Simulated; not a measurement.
# ScS (Fm-3m): local probes and further properties

Aim: for ScS (Fm-3m) in the cell below, make these runs: field gradients and densities at the nuclei; the cell as listed in the source.

Program: an electronic-structure code. Level of theory: DFT PBE, scalar-relativistic, plane waves, PAW. These are calculated values, not measurements.

**1. The structure to begin with**

It takes space group Fm-3m (No. 225, cubic). The conventional cell has a = 5.217 Å, b = 5.217 Å, c = 5.217 Å, α = 90.00°, β = 90.00°, γ = 90.00°. Sc (site symmetry m-3m) has 6 S at 2.61 Å as nearest neighbours. S (site symmetry m-3m) is surrounded by 6 Sc at 2.61 Å.

Coordinates:

```
Sc S
1.0
     0.00000    2.60856    2.60856
     2.60856    0.00000    2.60856
     2.60856    2.60856    0.00000
Sc S
1 1
Direct
  0.50000 0.50000 0.50000
  0.00000 0.00000 0.00000
```

This cell comes from an earlier session at PBE: 17.750 Å³/atom at 0.00 GPa, on a 16×16×16 mesh.

**2. Field gradients and densities at the nuclei**

input.yaml

```yaml
crystal:
  lattice:
    - [0.0, 2.6085609767, 2.6085609767]
    - [2.6085609767, 0.0, 2.6085609767]
    - [2.6085609767, 2.6085609767, 0.0]
  atoms:
    - { symbol: Sc, position: [0.5, 0.5, 0.5] }
    - { symbol: S, position: [0.0, 0.0, 0.0] }
basis:
  ecutwfc: 420
  ecutrho_ratio: 4
kpoints:
  mp_grid: { grid: [16, 16, 16] }
hamiltonian:
  xc: pbe
scf:
  occupations: { method: gaussian, width: 0.05 }
output:
  forces: true
  stress: true
  eigenvalues: true
  efg:
    contact_densities: true
    quadrupole_moments_barn: { S: -0.0694, Sc: -0.22 }
```

Command:

```
> dft run input.yaml --threads 1 --pin off --max-ram 2560MiB --backend cpu --events-out ev --progress --plain --runs-dir out
```

The program printed, shortened:

```text
Warning: RAYON_NUM_THREADS=1 ignored (pool sized by the plan → 1); use --threads N
[...]
Pseudopotentials: kind: paw
Pseudopotential: Sc, paw, valence charge 11, recommended cutoff 420 eV (normal), Sc.paw
Pseudopotential: S, paw, valence charge 6, recommended cutoff 420 eV (normal), S.paw
Functional definition: PBE
[...]
Crystal: 2 atoms, lattice volume = 35.500 Å³
Basis set: ecut = 420 eV, 725 PW (Γ), exchange–correlation on 50×50×50 points (8 copies of the dense FFT grid, shifted against one another)
Bands: 13, of which v1, the nominal top of the filled ones, is band 9 counted from 1 (8 counted from 0)
Symmetry: 48 space group operations
Space group: Fm-3m (ITA 225), of the structure as read, at distance tolerance 3.3e-5 Å
k-points: 145 of 4096
[...]
SCF iter   1: F=—  HF=-3041.649174 eV  |F-HF|=—  |Δ(HF+E_count)|=         —  Δρ=6.80e-4  dr2=8.36e-5  ethr=1.77e-3  ⟨swp⟩=5.4  Hψ=9859  notcnv=0
[...]
SCF iter   6: F=-3041.647332 eV  HF=-3041.647332 eV  |F-HF|=1.27e-11  |Δ(HF+E_count)|=   3.49e-8  Δρ=1.84e-6  dr2=7.26e-10  ethr=5.88e-10  ⟨swp⟩=4.9  Hψ=6029  notcnv=0
[...]
SCF converged after 6 iterations
Free energy (F): -3041.647332 eV
[...]
E sigma→0 (E₀):  -3041.646644 eV
Entropy (-TS):   -0.001376 eV (-0.688 meV/atom)
Fermi energy:    12.103469 eV
[...]
--- Forces (eV/Å), atoms counted from 1 ---
  atom   1  Sc     0.00000000    -0.00000000    -0.00000000
  atom   2  S     -0.00000000     0.00000000     0.00000000
[...]
--- Stress (GPa, compression-positive) ---
       -0.003658       0.000000      -0.000000
       -0.000000      -0.003658       0.000000
        0.000000      -0.000000      -0.003658
  P = ⅓ Tr σ = -0.0037 GPa (-0.037 kbar)
--- PAW observables at the nuclei: V_zz in 10²¹ V/m², potentials from the cell's mean, atoms counted from 1 ---
  atom   1  Sc V_zz =    -0.000000   η = 0.0000   by run symmetry: forbidden   C_q = +0.0000 MHz
            electrostatic potential = -2370.405170 V   contact ρ = 48552.721797 e/Å³
  atom   2  S  V_zz =    -0.000000   η = 0.0000   by run symmetry: forbidden   C_q = +0.0000 MHz
            electrostatic potential = -1636.221931 V   contact ρ = 19763.620993 e/Å³
--- Band table (eV; the first three rows and the last of 145) ---
  k-point 0: bands = ["-38.2950", "-16.9014", "-16.9014", "-16.9014", "-3.3970", "9.0707", "9.0707", "9.0707", "11.7926", "11.7926", "11.7926", "12.2745", "12.2745"]
[...]
```

It took 4.8 s on 1 thread of Arm Neoverse V1, shared host; peak memory 0.38 GiB.

Result: volume 17.750 Å³/atom, pressure 0.00 GPa, a metal on this mesh.

| site | Vzz (10²¹ V/m²) | η | isotope | CQ (MHz) |
| --- | --- | --- | --- | --- |
| Sc1 | 0.000 | 0.00 | 45Sc | 0.00 |
| S2 | 0.000 | 0.00 | 33S | 0.00 |

**3. The cell as listed in the source**

input.yaml, as its differences from that of step 2:

```diff
@@ -2,5 +2,5 @@
   lattice:
-    - [0.0, 2.6085609767, 2.6085609767]
-    - [2.6085609767, 0.0, 2.6085609767]
-    - [2.6085609767, 2.6085609767, 0.0]
+    - [0.0, 2.583, 2.583]
+    - [2.583, 0.0, 2.583]
+    - [2.583, 2.583, 0.0]
   atoms:
@@ -21,2 +21,3 @@
   eigenvalues: true
+  populations: true
   efg:
```

Command:

```
> dft run input.yaml --threads 1 --pin off --max-ram 2560MiB --backend cpu --events-out ev --progress --plain --runs-dir out
```

The program printed, shortened:

```text
Warning: RAYON_NUM_THREADS=1 ignored (pool sized by the plan → 1); use --threads N
[...]
[... 4 set-up lines as earlier in the session ...]
[...]
Crystal: 2 atoms, lattice volume = 34.467 Å³
Basis set: ecut = 420 eV, 645 PW (Γ), exchange–correlation on 50×50×50 points (8 copies of the dense FFT grid, shifted against one another)
Bands: 13, of which v1, the nominal top of the filled ones, is band 9 counted from 1 (8 counted from 0)
[... 2 set-up lines as earlier in the session ...]
k-points: 145 of 4096
[...]
SCF iter   1: F=—  HF=-3041.639389 eV  |F-HF|=—  |Δ(HF+E_count)|=         —  Δρ=7.49e-4  dr2=1.18e-4  ethr=1.77e-3  ⟨swp⟩=5.5  Hψ=9898  notcnv=0
[...]
--- Stress (GPa, compression-positive) ---
        3.132288      -0.000000      -0.000000
        0.000000       3.132288      -0.000000
        0.000000      -0.000000       3.132288
  P = ⅓ Tr σ = 3.1323 GPa (31.323 kbar)
--- PAW observables at the nuclei: V_zz in 10²¹ V/m², potentials from the cell's mean, atoms counted from 1 ---
  atom   1  Sc V_zz =    +0.000000   η = 0.0000   by run symmetry: forbidden   C_q = -0.0000 MHz
            electrostatic potential = -2370.960554 V   contact ρ = 48552.910144 e/Å³
  atom   2  S  V_zz =    +0.000000   η = 0.0000   by run symmetry: forbidden   C_q = -0.0000 MHz
            electrostatic potential = -1636.678157 V   contact ρ = 19763.464756 e/Å³
--- Band table (eV; the first three rows and the last of 145) ---
  k-point 0: bands = ["-37.8047", "-16.4138", "-16.4138", "-16.4138", "-3.1197", "9.4933", "9.4933", "9.4933", "12.1734", "12.1734", "12.1734", "12.6786", "12.6786"]
[...]
--- Löwdin populations: 2 sites ---
  site symbol       q [e]
     0     Sc     10.4926
     1      S      6.3959
  spilling = 0.006559 (of n_electrons = 17.000000)
```

Wall time 6 s (1 thread of Arm Neoverse V1, shared host); peak memory 0.38 GiB.

Result: volume 17.233 Å³/atom, pressure 3.13 GPa, metallic.

| site | Vzz (10²¹ V/m²) | η | isotope | CQ (MHz) |
| --- | --- | --- | --- | --- |
| Sc1 | 0.000 | 0.00 | 45Sc | 0.00 |
| S2 | 0.000 | 0.00 | 33S | 0.00 |

**4. Results**

| quantity | value |
| --- | --- |
| largest field gradient | zero at every site |
| largest field gradient (listed cell) | zero at every site |
| pressure at the listed cell | 3.1 GPa |

What this shows: Every site has cubic or tetrahedral symmetry, which forbids a field gradient. At the listed cell this level shows 3.1 GPa: it wants a larger volume, 17.75 against 17.23 Å³/atom. Spin polarisation wasn't allowed in this run.
